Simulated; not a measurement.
# LuHfF: what a guessed cell relaxes into, part 3 of 3

The task: take a trial cell of LuHfF to zero force and stress.

DFT PBE, scalar-relativistic, plane waves, PAW.

## (5) Full relaxation

The end of the coarse run is made exact in the group found at a tolerance of 0.06 Å and reduced to its primitive cell.

input.yaml

```yaml
crystal:
  lattice:
    - [3.3355694908, 0.0, 0.0]
    - [0.0, 3.3355694908, 0.0]
    - [0.0, 0.0, 5.035561045]
  atoms:
    - { symbol: Lu, position: [0.0, 0.0, 0.0] }
    - { symbol: Hf, position: [0.5, 0.5, 0.5] }
    - { symbol: F, position: [0.5, 0.5, 0.0] }
basis:
  ecutwfc: 420
kpoints:
  mp_grid: { grid: [14, 14, 10] }
hamiltonian:
  xc: pbe
scf:
  occupations: { method: gaussian, width: 0.1 }
output:
  forces: true
  stress: true
  eigenvalues: true
  write_density: true
  write_potential: true
  elf: true
  volumetric_format: npy
relax:
  adjacent_minimum: "off"
  f_tol: 0.01
  max_steps: 80
  cell: { stress_tol: 0.05 }
```

Launch:

```
> dft run input.yaml --threads 1 --pin off --max-ram 2560MiB --backend cpu --events-out ev --progress --plain --runs-dir out
```

Output, cut to the lines that bear on the results:

```text
Warning: RAYON_NUM_THREADS=1 ignored (pool sized by the plan → 1); use --threads N
[...]
Pseudopotentials: kind: paw
Pseudopotential: Lu, paw, valence charge 25, recommended cutoff 420 eV (normal), Lu.paw
Pseudopotential: Hf, paw, valence charge 26, recommended cutoff 420 eV (normal), Hf.paw
Pseudopotential: F, paw, valence charge 7, recommended cutoff 420 eV (normal), F.paw
Functional definition: PBE
[...]
Crystal: 3 atoms, lattice volume = 56.026 Å³
[...]
  F+E_penalty+E_count = -31262.80745384 eV   max|allowed force component| = 1.052e-29 eV/Å   (the final SCF, on the basis selected at the relaxed cell)
  cell:  # Å, volume = 56.0752 Å³
    - [3.339864234958383, 8.394300895339864e-35, 0.0]
    - [8.394300895339864e-35, 3.339864234958383, 0.0]
    - [0.0, 0.0, 5.027049002299708]
  atoms:
    - { symbol: Lu, position: [6.9500397090879424e-37, 5.640425729836854e-38, 0.0] }
    - { symbol: Hf, position: [0.5, 0.5, 0.5] }
    - { symbol: F, position: [0.5, 0.5, 0.0] }
```

Wall time 7 min (1 thread of Intel Xeon at 2.50GHz (Skylake/Cascade Lake), shared host); peak memory 0.64 GiB.

Step by step:

| step | energy from step 1 (eV/cell) | largest force component (eV/Å) | pressure (GPa) | volume (Å³) |
| --- | --- | --- | --- | --- |
| 1 | 0.0000 | 0.0000 | 0.11 | 56.03 |
| 2 | 0.0000 | 0.0000 | -0.05 | 56.11 |
| 3 | -0.0001 | 0.0000 | 0.07 | 56.03 |
| 4 | 0.0000 | 0.0000 | 0.00 | 56.08 |
| 5 | -0.0001 | 0.0000 | 0.00 | 56.08 |

Step 1 is the start. Step 5 repeats the geometry before it on a plane-wave basis chosen anew for that cell, so its energy need not be comparable with the rows above. Step 3 was tried and not accepted.

|  | before | after | change |
| --- | --- | --- | --- |
| a (Å) | 3.336 | 3.340 | +0.1 % |
| b (Å) | 3.336 | 3.340 | +0.1 % |
| c (Å) | 5.036 | 5.027 | -0.2 % |
| volume (Å³/atom) | 18.68 | 18.69 | +0.1 % |
| shortest distance (Å) | 2.359 | 2.362 | +0.1 % |
| space group (0.01 Å) | P4/mmm | P4/mmm | same |

The run keeps the 16 symmetry operations of the start, so it could not have lowered the symmetry.

Density in a lattice plane of the grid's cell (edges 3.34 and 5.03 Å, at 0.500 of the third edge), which holds Hf and F.

Ten even steps from ' ' (0.10 e/Å³) to '@' (32.66 e/Å³):
```
            ..::::::..          
                ..              
                                
                                
                                
                                
                                
            ..::--::..          
          ..--**##**--..        
          ::==%%@@%%==::        
          ..--**##**--..        
            ..::--::..          
                                
                                
                                
                                
                                
                ..              
            ..::::::..          
            ..------..          
```
Columns run along the first of these edges and rows up along the second, over one cell in 16 and 20 even steps from the bottom left corner. Atoms in the plane (fractional): Hf at (0.50, 0.50), F at (0.50, 0.00).

ELF in the same plane.

Ten even steps from ' ' (0.04) to '@' (0.84):
```
      ::++%%@@%%##%%@@%%++::    
....  ..--**%%@@@@@@%%**--..  ..
----::....--++##%%##++--....::--
##**==::..  ..::::::..  ..::==**
%%%%**--..              ..--**%%
@@%%**--..  ..........  ..--**%%
%%##==::::--++******++--::::==##
**++--::==**%%@@@@@@%%**==::--++
++--::::++%%@@@@@@@@@@%%++::::--
==--..::++%%@@@@@@@@@@%%++::..--
++--::::++%%@@@@@@@@@@%%++::::--
**++--::==**%%@@@@@@%%**==::--++
%%##==::::--++******++--::::==##
@@%%**--..  ..........  ..--**%%
%%%%**--..              ..--**%%
##**==::..  ..::::::..  ..::==**
----::....--++##%%##++--....::--
....  ..--**%%@@@@@@%%**--..  ..
      ::++%%@@%%##%%@@%%++::    
      ::**@@@@##++##@@@@**::    
```
Columns run along the first of these edges and rows up along the second, over one cell in 16 and 20 even steps from the bottom left corner. Atoms in the plane (fractional): Hf at (0.50, 0.50), F at (0.50, 0.00).

Both are smooth fields of the valence electrons: close to the nuclei they are not physical.

Maxima of ELF outside the ion cores: 0.81 in the shell around F, 0.6 Å from F; 0.78 between the atoms, 2.0 Å from Hf.

## (6) Variant: hubbard.sites [{species: Hf, l: d, u_eff: 3.0}], hubbard.double_counting amf

input.yaml

```yaml
crystal:
  lattice:
    - [3.339864235, 0.0, 0.0]
    - [0.0, 3.339864235, 0.0]
    - [0.0, 0.0, 5.0270490023]
  atoms:
    - { symbol: Lu, position: [0.0, 0.0, 0.0] }
    - { symbol: Hf, position: [0.5, 0.5, 0.5] }
    - { symbol: F, position: [0.5, 0.5, 0.0] }
basis:
  ecutwfc: 420
kpoints:
  mp_grid: { grid: [14, 14, 10] }
hamiltonian:
  xc: pbe
  hubbard: { sites: [{ species: Hf, l: d, u_eff: 3.0 }], double_counting: amf }
scf:
  occupations: { method: gaussian, width: 0.1 }
output:
  forces: true
  eigenvalues: true
  stress: true
```

Launch:

```
> dft run input.yaml --threads 1 --pin off --max-ram 2560MiB --backend cpu --events-out ev --progress --plain --runs-dir out
```

Output, cut to the lines that bear on the results:

```text
Warning: RAYON_NUM_THREADS=1 ignored (pool sized by the plan → 1); use --threads N
Lu: projections on atomic orbitals take those of the free atom [Kr 4d10] 4f14 5s2 5p6 5d1 6s2, of charge +0.00 (hamiltonian.pseudopotentials.projection_atoms); the dataset's partial waves leave at most 5.1e-5 of an orbital's norm unspanned inside its sphere
[...]
--- Forces (eV/Å), atoms counted from 1 ---
  atom   1  Lu    -0.00000000     0.00000000     0.00000000
  atom   2  Hf     0.00000000     0.00000000     0.00000000
  atom   3  F      0.00000000     0.00000000     0.00000000
[...]
--- Stress (GPa, compression-positive) ---
       -0.152565       0.000000       0.000000
        0.000000      -0.152565       0.000000
        0.000000       0.000000       1.338666
  P = ⅓ Tr σ = 0.3445 GPa (3.445 kbar)
--- Band table (eV; the first three rows and the last of 216) ---
[...]
Occupation matrices written to <dir>
```

Wall time 2.5 min (1 thread of Intel Xeon at 2.50GHz (Skylake/Cascade Lake), shared host); peak memory 0.9 GiB.

| run | ending | energy change | pressure (GPa) | gap (eV) | force (eV/Å) | cycles | time |
| --- | --- | --- | --- | --- | --- | --- | --- |
| step 5 | converged | 0 | 0.0 | 0.00 | 0.00 | - | 7 min |
| variant | converged | -61.0 meV/atom (Hubbard term changed: no physical gain or loss) | 0.3 | 0.00 | 0.00 | 13 | 2.5 min |

Changing the Hubbard U and double counting of the Hubbard term moves the energy by -61.0 meV/atom, and the pressure goes from 0.0 to 0.3 GPa. The U term adds an energy of its own, so the shift says nothing about which run is better.

## (7) Results

The summary covers parts 1 to 3. Changes of volume or cell count from the first structure of part 1.

```
                                                              quantity                                                                      value
                                symmetry at the end (tolerance 0.05 Å)                                               space group P4/mmm (No. 123)
                                                     conventional cell  a = 3.340 Å, b = 3.340 Å, c = 5.027 Å, α = 90.00°, β = 90.00°, γ = 90.00°
                                                                volume                                                              18.69 Å³/atom
energy over the elements (uncorrected; H, N, O, F and Cl as molecules)                                                              -1.14 eV/atom
                                                       gap on the mesh                                                               none (metal)
```

**Reading.** The space group P4/mmm (No. 123) is kept, and the volume per atom grows by 4.5 % from the first guess. A negative formation energy is needed for stability but isn't enough; other structures and compounds were not set against it here. No finished test with a distortion of lower symmetry is shown, so the end may be a saddle point. The runs treat Hf, Lu without spin-orbit coupling.
